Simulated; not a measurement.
# YbSe (Fm-3m): probes of nuclei, edges and cores

Aim: for YbSe (Fm-3m) in the cell below, make these runs: field gradients and densities at the nuclei; the cell as listed in the source; band edges over the zone; levels beside the band edges.

Program: an electronic-structure code. Level of theory: DFT PBE+U (U_eff = 6 eV on Yb 4f), scalar-relativistic, plane waves, PAW. These are calculated values, not measurements.

## 1. Starting point

It takes space group Fm-3m (No. 225, cubic). Conventional cell: a = 5.968 Å, b = 5.968 Å, c = 5.968 Å, α = 90.00°, β = 90.00°, γ = 90.00°. Around Yb (site symmetry m-3m) lie 6 Se at 2.98 Å. Se (site symmetry m-3m) is surrounded by 6 Yb at 2.98 Å.

Structure file:

```
CELL_PARAMETERS angstrom
0.00000 2.98383 2.98383
2.98383 0.00000 2.98383
2.98383 2.98383 0.00000
ATOMIC_POSITIONS crystal
Yb 0.00000 0.00000 0.00000
Se 0.50000 0.50000 0.50000
```

This cell comes from an earlier session at PBE+U (U_eff = 6 eV on Yb 4f): 26.566 Å³/atom at -0.02 GPa, on a 10×10×10 mesh.

## 2. Field gradients and densities at the nuclei

Input file input.yaml:

```yaml
crystal:
  lattice:
    - [0.0, 2.9838348263, 2.9838348263]
    - [2.9838348263, 0.0, 2.9838348263]
    - [2.9838348263, 2.9838348263, 0.0]
  atoms:
    - { symbol: Yb, position: [0.0, 0.0, 0.0] }
    - { symbol: Se, position: [0.5, 0.5, 0.5] }
basis:
  ecutwfc: 420
  ecutrho_ratio: 4
kpoints:
  mp_grid: { grid: [10, 10, 10] }
hamiltonian:
  xc: pbe
  hubbard: { sites: [{ species: Yb, l: f, u_eff: 6.0 }] }
scf:
  occupations: { method: gaussian, width: 0.05 }
output:
  forces: true
  stress: true
  eigenvalues: true
  populations: true
  hubbard: { sites: [{ species: Yb, l: f }] }
  efg: { contact_densities: true, quadrupole_moments_barn: { Yb: 2.8 } }
```

The run is started by

```bash
$ dft run input.yaml --threads 2 --pin off --max-ram 5120MiB --backend cpu --events-out ev --progress --plain --runs-dir out
```

Output, shortened:

```text
Warning: RAYON_NUM_THREADS=2 ignored (pool sized by the plan → 2); use --threads N
Yb: projections on atomic orbitals take those of the free atom [Kr 4d10] 4f14 5s2 5p6 5d0 6s2, of charge +0.00 (hamiltonian.pseudopotentials.projection_atoms); the dataset's partial waves leave at most 1.5e-4 of an orbital's norm unspanned inside its sphere
Se: projections on atomic orbitals take those of the free atom [Ar] 3d10 4s2 4p4, of charge +0.00 (hamiltonian.pseudopotentials.projection_atoms); the dataset's partial waves leave at most 2.3e-6 of an orbital's norm unspanned inside its sphere
Yb: output.efg is read without spin–orbit coupling, which moves field gradients at and beside such atoms by some per cent and up to a factor of two; PAW files take it under magnetization.noncollinear and magnetization.spin_orbit
[...]
Pseudopotentials: kind: paw
Pseudopotential: Yb, paw, valence charge 24, recommended cutoff 420 eV (normal), Yb.paw
Pseudopotential: Se, paw, valence charge 16, recommended cutoff 420 eV (normal), Se.paw
Functional definition: PBE
[...]
Crystal: 2 atoms, lattice volume = 53.132 Å³
Basis set: ecut = 420 eV, 1037 PW (Γ), exchange–correlation on 60×60×60 points (8 copies of the dense FFT grid, shifted against one another)
Bands: 24, of which v1, the nominal top of the filled ones, is band 20 counted from 1 (19 counted from 0)
Symmetry: 48 space group operations
[...]
SCF converged after 8 iterations
Free energy (F): -19267.723195 eV
[...]
E sigma→0 (E₀):  -19267.723195 eV
Fermi energy:    11.081445 eV
[...]
--- Forces (eV/Å), atoms counted from 1 ---
  atom   1  Yb    -0.00000000     0.00000000     0.00000000
  atom   2  Se     0.00000000    -0.00000000    -0.00000000
[...]
--- Stress (GPa, compression-positive) ---
       -0.021166       0.000000       0.000000
        0.000000      -0.021166       0.000000
       -0.000000       0.000000      -0.021166
  P = ⅓ Tr σ = -0.0212 GPa (-0.212 kbar)
--- PAW observables at the nuclei: V_zz in 10²¹ V/m², potentials from the cell's mean, atoms counted from 1 ---
  atom   1  Yb V_zz =    +0.000000   η = 0.0000   by run symmetry: forbidden   C_q = +0.0000 MHz
            electrostatic potential = -13561.150324 V   contact ρ = 6428843.063125 e/Å³
  atom   2  Se V_zz =    +0.000000   η = 0.0000   by run symmetry: forbidden
            electrostatic potential = -4713.269163 V   contact ρ = 262869.136042 e/Å³
--- Band table (eV; the first three rows and the last of 47) ---
[... band rows left out ...]
[...]
Occupation matrices written to <dir>
--- Löwdin populations: 2 sites ---
  site symbol       q [e]
     0     Yb     23.7800
     1     Se     16.1856
  spilling = 0.000860 (of n_electrons = 40.000000)
--- Occupation matrices: 1 shell (run DFT+U table (all-electron-ortho-atomic); ε = 5.03e-4) ---
  Yb0 f_4F: site group Oh (m-3m)
  Yb0 f_4F -      Tr n = 6.9828  λ = 0.997 0.997 0.997 0.998 0.998 0.998 0.998  [3× z3 0.33 (T1u 1.00) T1u(1.00) | 4× z(x2-y2) 0.25 (T2u 0.75) T2u(0.75)]
  Tr n, λ and their labels are of the run-group-symmetrised matrices; stabiliser: 96 of 96 elements of G0×{1,Θ} (closed), max defect 5.3e-15 at τ = 1.1e-4
```

Wall time 5.4 s (2 threads of Arm Neoverse V1, shared host); peak memory 0.43 GiB.

This gives: volume 26.566 Å³/atom, pressure -0.02 GPa, gap on the mesh 1.19 eV.

| site | Vzz (10²¹ V/m²) | η | isotope | CQ (MHz) |
| --- | --- | --- | --- | --- |
| Yb1 | 0.000 | 0.00 | 173Yb | 0.00 |
| Se2 | 0.000 | 0.00 | - | - |

## 3. The cell as listed in the source

Edit input.yaml of step 2 so:

```diff
@@ -2,5 +2,5 @@
   lattice:
-    - [0.0, 2.9838348263, 2.9838348263]
-    - [2.9838348263, 0.0, 2.9838348263]
-    - [2.9838348263, 2.9838348263, 0.0]
+    - [0.0, 2.9335, 2.9335]
+    - [2.9335, 0.0, 2.9335]
+    - [2.9335, 2.9335, 0.0]
   atoms:
```

The run is started by

```bash
$ dft run input.yaml --threads 2 --pin off --max-ram 5120MiB --backend cpu --events-out ev --progress --plain --runs-dir out
```

Output:

```text
Warning: RAYON_NUM_THREADS=2 ignored (pool sized by the plan → 2); use --threads N
Yb: projections on atomic orbitals take those of the free atom [Kr 4d10] 4f14 5s2 5p6 5d0 6s2, of charge +0.00 (hamiltonian.pseudopotentials.projection_atoms); the dataset's partial waves leave at most 1.5e-4 of an orbital's norm unspanned inside its sphere
Se: projections on atomic orbitals take those of the free atom [Ar] 3d10 4s2 4p4, of charge +0.00 (hamiltonian.pseudopotentials.projection_atoms); the dataset's partial waves leave at most 2.3e-6 of an orbital's norm unspanned inside its sphere
Yb: output.efg is read without spin–orbit coupling, which moves field gradients at and beside such atoms by some per cent and up to a factor of two; PAW files take it under magnetization.noncollinear and magnetization.spin_orbit
Engine: dft, aarch64-unknown-linux-gnu
[... 4 set-up lines as earlier in the session ...]
  parameter kappa = 0.804
  parameter beta = 0.06672455060314922
  exchange = pbe_x(kappa = kappa, mu = beta*pi^2/3)
  correlation = pbe_c(beta = beta)
Crystal: 2 atoms, lattice volume = 50.488 Å³
Basis set: ecut = 420 eV, 965 PW (Γ), exchange–correlation on 60×60×60 points (8 copies of the dense FFT grid, shifted against one another)
Bands: 24, of which v1, the nominal top of the filled ones, is band 20 counted from 1 (19 counted from 0)
[... 1 set-up line as earlier in the session ...]
Space group: Fm-3m (ITA 225), of the structure as read, at distance tolerance 3.7e-5 Å
k-points: 47 of 1000
Non-local potential: Yb, projectors of the file, l = 0: 3, l = 1: 2, l = 2: 2, l = 3: 3
Non-local potential: Se, projectors of the file, l = 0: 2, l = 1: 2, l = 2: 3, l = 3: 1
PAW form: soft (Blöchl's): semilocal exchange-correlation on the pseudo side does not see the compensation charge
PAW one-centre angular grid: Yb, 590 points (default); XC on 64 Gauss nodes
PAW one-centre angular grid: Se, 590 points (default); XC on 64 Gauss nodes
Initial density: superposition of atomic densities (chi_scale 0.1, normalization cell)
Initial wavefunctions: pseudopotential atomic-orbital guess
Functional: x = pbe(κ = 0.804, μ = 0.2195149727645171), c = pbe(β = 0.06672455060314922)
iter 1 solved again at ethr=2.73e-3 eV; its pass at ethr=3.10e-3 eV (dr2=1.09e0 eV) is discarded
SCF iter   1: F=—  HF=-19267.941936 eV  |F-HF|=—  |Δ(HF+E_count)|=         —  Δρ=4.70e-2  dr2=1.09e0  ethr=2.73e-3  ⟨swp⟩=1.0  Hψ=6322  notcnv=0
preconditioner: auto → none  [insulator: Δε(μ)=1.675 eV  Ē_g=11.969 eV  σ=0.050 eV  W_gap=1.00  n_scr=14 (ndim 8)  ℏωp=27.7 eV  f_vac=0.000  D(μ)=0.00/eV (n_scr^D=0)  ε∞_Penn≈6.3]
SCF iter   2: F=—  HF=-19267.975152 eV  |F-HF|=—  |Δ(HF+E_count)|=   3.32e-2  Δρ=4.14e-2  dr2=6.57e-1  ethr=2.72e-3  ⟨swp⟩=3.7  Hψ=2756  notcnv=0
SCF iter   3: F=—  HF=-19267.725096 eV  |F-HF|=—  |Δ(HF+E_count)|=   2.50e-1  Δρ=2.04e-2  dr2=1.84e-1  ethr=1.64e-3  ⟨swp⟩=3.0  Hψ=2939  notcnv=0
SCF iter   4: F=—  HF=-19267.699378 eV  |F-HF|=—  |Δ(HF+E_count)|=   2.57e-2  Δρ=6.86e-3  dr2=2.22e-2  ethr=4.60e-4  ⟨swp⟩=3.0  Hψ=2427  notcnv=0
SCF iter   5: F=—  HF=-19267.702289 eV  |F-HF|=—  |Δ(HF+E_count)|=   2.91e-3  Δρ=1.10e-3  dr2=4.57e-4  ethr=5.56e-5  ⟨swp⟩=2.1  Hψ=2172  notcnv=0
SCF iter   6: F=—  HF=-19267.702229 eV  |F-HF|=—  |Δ(HF+E_count)|=   6.08e-5  Δρ=3.13e-4  dr2=3.05e-5  ethr=1.14e-6  ⟨swp⟩=2.4  Hψ=2123  notcnv=0
SCF iter   7: F=—  HF=-19267.702256 eV  |F-HF|=—  |Δ(HF+E_count)|=   2.77e-5  Δρ=7.76e-5  dr2=1.98e-6  ethr=7.62e-8  ⟨swp⟩=2.1  Hψ=1918  notcnv=0
SCF iter   8: F=-19267.702257 eV  HF=-19267.702257 eV  |F-HF|=3.72e-9  |Δ(HF+E_count)|=   3.85e-7  Δρ=3.67e-6  dr2=3.70e-9  ethr=2.50e-10  ⟨swp⟩=6.4  Hψ=7321  notcnv=0
SCF 1 converged in 8 iterations: F = -19267.702257 eV  dr2 = 3.70e-9
SCF converged after 8 iterations
Free energy (F): -19267.702257 eV
Harris-Foulkes:  -19267.702257 eV  (|F-HF|=3.72e-9)
Internal energy: -19267.702257 eV  (E = F + TS)
E sigma→0 (E₀):  -19267.702257 eV
Fermi energy:    11.784284 eV
--- Per-component energies (eV) ---
  E_band       = -300.318163
  E_kinetic    = 474.102662
  E_local      = -8198.136615  (includes V_loc(G=0)·N_el)
  E_nonlocal   = -33.200565
  E_hartree    = 3738.693559
  E_xc         = -268.361009
  E_vxc        = -302.752360  (∫ρ·V_xc dr)
  E_hubbard    = 0.125117  (on-site DFT+U / exact-exchange correction)
  E_vhub       = -41.624345  (the Hubbard potential's part of the band-sum identity)
  E_paw        = -9272.705935  (= ΣΔE_a)
  E_vpaw       = 323.909343  (= ΣTr[D̂ρ^β])
  E_aug_tail   = -0.000586  (compensation charges beyond the density's cutoff)
  E_ewald      = -5708.218885
  E_smearing   = -0.000000  (= −TS)
  E_closure    = 0.000000  (closes the sum)
  Σ components = -19267.702257   (vs F -19267.702257, Δ=0.00e0)
--- Forces (eV/Å), atoms counted from 1 ---
  atom   1  Yb    -0.00000000    -0.00000000     0.00000000
  atom   2  Se    -0.00000000     0.00000000    -0.00000000
  max |Σ_I F_I| component: 2.19e-30 eV/Å
--- Stress (GPa, compression-positive) ---
        2.673864       0.000000      -0.000000
        0.000000       2.673864       0.000000
       -0.000000       0.000000       2.673864
  P = ⅓ Tr σ = 2.6739 GPa (26.739 kbar)
--- PAW observables at the nuclei: V_zz in 10²¹ V/m², potentials from the cell's mean, atoms counted from 1 ---
  atom   1  Yb V_zz =    -0.000000   η = 0.0000   by run symmetry: forbidden   C_q = -0.0000 MHz
            electrostatic potential = -13561.981957 V   contact ρ = 6428851.498579 e/Å³
  atom   2  Se V_zz =    +0.000000   η = 0.0000   by run symmetry: forbidden
            electrostatic potential = -4714.038758 V   contact ρ = 262868.429798 e/Å³
--- Band table (eV; the first three rows and the last of 47) ---
  k-point 0: bands = ["-38.2131", "-35.5115", "-35.5115", "-35.5050", "-35.5050", "-35.5050", "-10.7467", "-10.7467", "-10.7467", "-1.6132", "9.5942", "9.5942", "9.5942", "10.3317", "10.4548", "10.4548", "10.4548", "11.3151", "11.3151", "11.3151", "13.4238", "14.3817", "14.3817", "14.3817"]
  k-point 1: bands = ["-38.2127", "-35.5115", "-35.5115", "-35.5050", "-35.5050", "-35.5050", "-10.7650", "-10.7479", "-10.7479", "-1.5346", "9.2887", "9.5511", "9.5511", "10.3369", "10.4452", "10.4452", "10.4551", "10.9606", "11.1393", "11.1393", "13.9174", "14.5794", "14.5794", "14.6351"]
  k-point 2: bands = ["-38.2118", "-35.5115", "-35.5115", "-35.5050", "-35.5050", "-35.5050", "-10.8120", "-10.7509", "-10.7509", "-1.3220", "8.4784", "9.4186", "9.4186", "10.3484", "10.4213", "10.4213", "10.4560", "10.6406", "10.8161", "10.8161", "14.1976", "15.0893", "15.0893", "15.8170"]
  k-point 46: bands = ["-38.2085", "-35.5115", "-35.5110", "-35.5050", "-35.5049", "-35.5048", "-10.8534", "-10.8286", "-10.8097", "-0.8453", "8.3245", "8.4326", "8.6640", "10.3889", "10.4073", "10.4077", "10.4373", "10.4379", "10.4427", "10.5504", "14.4152", "15.8331", "16.1531", "17.7989"]
Occupation matrices written to <dir>
--- Löwdin populations: 2 sites ---
  site symbol       q [e]
     0     Yb     23.8330
     1     Se     16.1336
  spilling = 0.000834 (of n_electrons = 40.000000)
--- Occupation matrices: 1 shell (run DFT+U table (all-electron-ortho-atomic); ε = 7.36e-4) ---
  Yb0 f_4F: site group Oh (m-3m)
  Yb0 f_4F -      Tr n = 6.9791  λ = 0.996 0.996 0.996 0.998 0.998 0.998 0.998  [3× z3 0.33 (T1u 1.00) T1u(1.00) | 4× z(x2-y2) 0.25 (T2u 0.75) T2u(0.75)]
  Tr n, λ and their labels are of the run-group-symmetrised matrices; stabiliser: 96 of 96 elements of G0×{1,Θ} (closed), max defect 5.8e-15 at τ = 1.6e-4
```

Run time: 5.4 s. Hardware: 2 threads of Arm Neoverse V1, shared host; peak memory 0.41 GiB.

In short: volume 25.244 Å³/atom, pressure 2.67 GPa, gap on the mesh 0.94 eV.

| site | Vzz (10²¹ V/m²) | η | isotope | CQ (MHz) |
| --- | --- | --- | --- | --- |
| Yb1 | 0.000 | 0.00 | 173Yb | 0.00 |
| Se2 | 0.000 | 0.00 | - | - |

## 4. Band edges over the zone

Edit input.yaml of step 3 so:

```diff
@@ -2,5 +2,5 @@
   lattice:
-    - [0.0, 2.9335, 2.9335]
-    - [2.9335, 0.0, 2.9335]
-    - [2.9335, 2.9335, 0.0]
+    - [0.0, 2.9838348263, 2.9838348263]
+    - [2.9838348263, 0.0, 2.9838348263]
+    - [2.9838348263, 2.9838348263, 0.0]
   atoms:
@@ -13,2 +13,3 @@
   mp_grid: { grid: [10, 10, 10] }
+  band_path: { path: [VBM, CBM], npoints: 2 }
 hamiltonian:
@@ -24,2 +25 @@
   hubbard: { sites: [{ species: Yb, l: f }] }
-  efg: { contact_densities: true, quadrupole_moments_barn: { Yb: 2.8 } }
```

The run is started by

```bash
$ dft run input.yaml --threads 2 --pin off --max-ram 5120MiB --backend cpu --events-out ev --progress --plain --runs-dir out
```

Output, shortened:

```text
Warning: RAYON_NUM_THREADS=2 ignored (pool sized by the plan → 2); use --threads N
Yb: projections on atomic orbitals take those of the free atom [Kr 4d10] 4f14 5s2 5p6 5d0 6s2, of charge +0.00 (hamiltonian.pseudopotentials.projection_atoms); the dataset's partial waves leave at most 1.5e-4 of an orbital's norm unspanned inside its sphere
Se: projections on atomic orbitals take those of the free atom [Ar] 3d10 4s2 4p4, of charge +0.00 (hamiltonian.pseudopotentials.projection_atoms); the dataset's partial waves leave at most 2.3e-6 of an orbital's norm unspanned inside its sphere
[...]
[... 4 set-up lines as earlier in the session ...]
[...]
Crystal: 2 atoms, lattice volume = 53.132 Å³
[...]
--- Forces (eV/Å), atoms counted from 1 ---
  atom   1  Yb    -0.00000000     0.00000000     0.00000000
  atom   2  Se     0.00000000    -0.00000000    -0.00000000
[...]
--- Stress (GPa, compression-positive) ---
       -0.021166       0.000000       0.000000
        0.000000      -0.021166       0.000000
       -0.000000       0.000000      -0.021166
  P = ⅓ Tr σ = -0.0212 GPa (-0.212 kbar)
--- Band table (eV; the first three rows and the last of 47) ---
[... band rows left out ...]
[...]
Occupation matrices written to <dir>
--- Löwdin populations: 2 sites ---
  site symbol       q [e]
     0     Yb     23.7800
     1     Se     16.1856
  spilling = 0.000860 (of n_electrons = 40.000000)
--- Occupation matrices: 1 shell (run DFT+U table (all-electron-ortho-atomic); ε = 5.03e-4) ---
  Yb0 f_4F: site group Oh (m-3m)
  Yb0 f_4F -      Tr n = 6.9828  λ = 0.997 0.997 0.997 0.998 0.998 0.998 0.998  [3× z3 0.33 (T1u 1.00) T1u(1.00) | 4× z(x2-y2) 0.25 (T2u 0.75) T2u(0.75)]
  Tr n, λ and their labels are of the run-group-symmetrised matrices; stabiliser: 96 of 96 elements of G0×{1,Θ} (closed), max defect 5.3e-15 at τ = 1.1e-4
```

It took 5.4 s on 2 threads of Arm Neoverse V1, shared host; peak memory 0.38 GiB.

This gives: volume 26.566 Å³/atom, pressure -0.02 GPa, gap on the mesh 1.19 eV.

## 5. Levels beside the edges

Input file input.yaml:

```yaml
crystal:
  lattice:
    - [0.0, 2.9838348263, 2.9838348263]
    - [2.9838348263, 0.0, 2.9838348263]
    - [2.9838348263, 2.9838348263, 0.0]
  atoms:
    - { symbol: Yb, position: [0.0, 0.0, 0.0] }
    - { symbol: Se, position: [0.5, 0.5, 0.5] }
basis:
  ecutwfc: 420
  ecutrho_ratio: 4
kpoints:
  mp_grid: { grid: [10, 10, 10] }
hamiltonian:
  xc: pbe
  hubbard: { sites: [{ species: Yb, l: f, u_eff: 6.0 }] }
scf:
  occupations: { method: gaussian, width: 0.05 }
output:
  forces: true
  stress: true
  eigenvalues: true
  populations: true
  hubbard: { sites: [{ species: Yb, l: f }] }
  eigenstates:
    kpoints:
      - [0.0, 0.0, 0.0]
      - [0.0, 0.009497841, 0.009497841]
      - [0.0, -0.009497841, -0.009497841]
      - [0.009497841, 0.0, 0.009497841]
      - [-0.009497841, 0.0, -0.009497841]
      - [0.009497841, 0.009497841, 0.0]
      - [-0.009497841, -0.009497841, 0.0]
      - [0.006715988, 0.006715988, 0.013431976]
      - [-0.006715988, -0.006715988, -0.013431976]
      - [0.006715988, 0.013431976, 0.006715988]
      - [-0.006715988, -0.013431976, -0.006715988]
      - [0.013431976, 0.006715988, 0.006715988]
      - [-0.013431976, -0.006715988, -0.006715988]
      - [0.010967162, 0.010967162, 0.010967162]
      - [-0.010967162, -0.010967162, -0.010967162]
      - [0.0, 0.5, 0.5]
      - [0.0, 0.509497841, 0.509497841]
      - [0.0, 0.490502159, 0.490502159]
      - [0.009497841, 0.5, 0.509497841]
      - [-0.009497841, 0.5, 0.490502159]
      - [0.009497841, 0.509497841, 0.5]
      - [-0.009497841, 0.490502159, 0.5]
      - [0.006715988, 0.506715988, 0.513431976]
      - [-0.006715988, 0.493284012, 0.486568024]
      - [0.006715988, 0.513431976, 0.506715988]
      - [-0.006715988, 0.486568024, 0.493284012]
      - [0.013431976, 0.506715988, 0.506715988]
      - [-0.013431976, 0.493284012, 0.493284012]
      - [0.010967162, 0.510967162, 0.510967162]
      - [-0.010967162, 0.489032838, 0.489032838]
    e_range: [-2.686478, 2.686478]
```

The run is started by

```bash
$ dft run input.yaml --threads 2 --pin off --max-ram 5120MiB --backend cpu --events-out ev --progress --plain --runs-dir out
```

Output, shortened:

```text
Warning: RAYON_NUM_THREADS=2 ignored (pool sized by the plan → 2); use --threads N
Yb: projections on atomic orbitals take those of the free atom [Kr 4d10] 4f14 5s2 5p6 5d0 6s2, of charge +0.00 (hamiltonian.pseudopotentials.projection_atoms); the dataset's partial waves leave at most 1.5e-4 of an orbital's norm unspanned inside its sphere
Se: projections on atomic orbitals take those of the free atom [Ar] 3d10 4s2 4p4, of charge +0.00 (hamiltonian.pseudopotentials.projection_atoms); the dataset's partial waves leave at most 2.3e-6 of an orbital's norm unspanned inside its sphere
[...]
[... 4 set-up lines as earlier in the session ...]
[...]
Crystal: 2 atoms, lattice volume = 53.132 Å³
[...]
--- Forces (eV/Å), atoms counted from 1 ---
  atom   1  Yb    -0.00000000     0.00000000     0.00000000
  atom   2  Se     0.00000000    -0.00000000    -0.00000000
[...]
--- Stress (GPa, compression-positive) ---
       -0.021166       0.000000       0.000000
        0.000000      -0.021166       0.000000
       -0.000000       0.000000      -0.021166
  P = ⅓ Tr σ = -0.0212 GPa (-0.212 kbar)
--- Band table (eV; the first three rows and the last of 47) ---
[... band rows left out ...]
[...]
Occupation matrices written to <dir>
--- Löwdin populations: 2 sites ---
  site symbol       q [e]
     0     Yb     23.7800
     1     Se     16.1856
  spilling = 0.000860 (of n_electrons = 40.000000)
--- Occupation matrices: 1 shell (run DFT+U table (all-electron-ortho-atomic); ε = 5.03e-4) ---
  Yb0 f_4F: site group Oh (m-3m)
  Yb0 f_4F -      Tr n = 6.9828  λ = 0.997 0.997 0.997 0.998 0.998 0.998 0.998  [3× z3 0.33 (T1u 1.00) T1u(1.00) | 4× z(x2-y2) 0.25 (T2u 0.75) T2u(0.75)]
  Tr n, λ and their labels are of the run-group-symmetrised matrices; stabiliser: 96 of 96 elements of G0×{1,Θ} (closed), max defect 5.3e-15 at τ = 1.1e-4
```

Wall time 4.4 s (2 threads of Arm Neoverse V1, shared host); peak memory 0.38 GiB.

This gives: volume 26.566 Å³/atom, pressure -0.02 GPa, mesh gap 1.19 eV.

## 6. Outcome

```
                              quantity               value
                largest field gradient  zero at every site
  largest field gradient (listed cell)  zero at every site
           pressure at the listed cell             2.7 GPa
electron masses along seven directions     0.22 to 1.17 mₑ
    hole masses along seven directions     0.19 to 1.02 mₑ
```

Every site has cubic or tetrahedral symmetry, which forbids a field gradient. At the listed cell this level shows 2.7 GPa: it wants a larger volume, 26.57 against 25.24 Å³/atom. Spin–orbit coupling is left out, though the cell holds Yb; it splits the 4f levels.
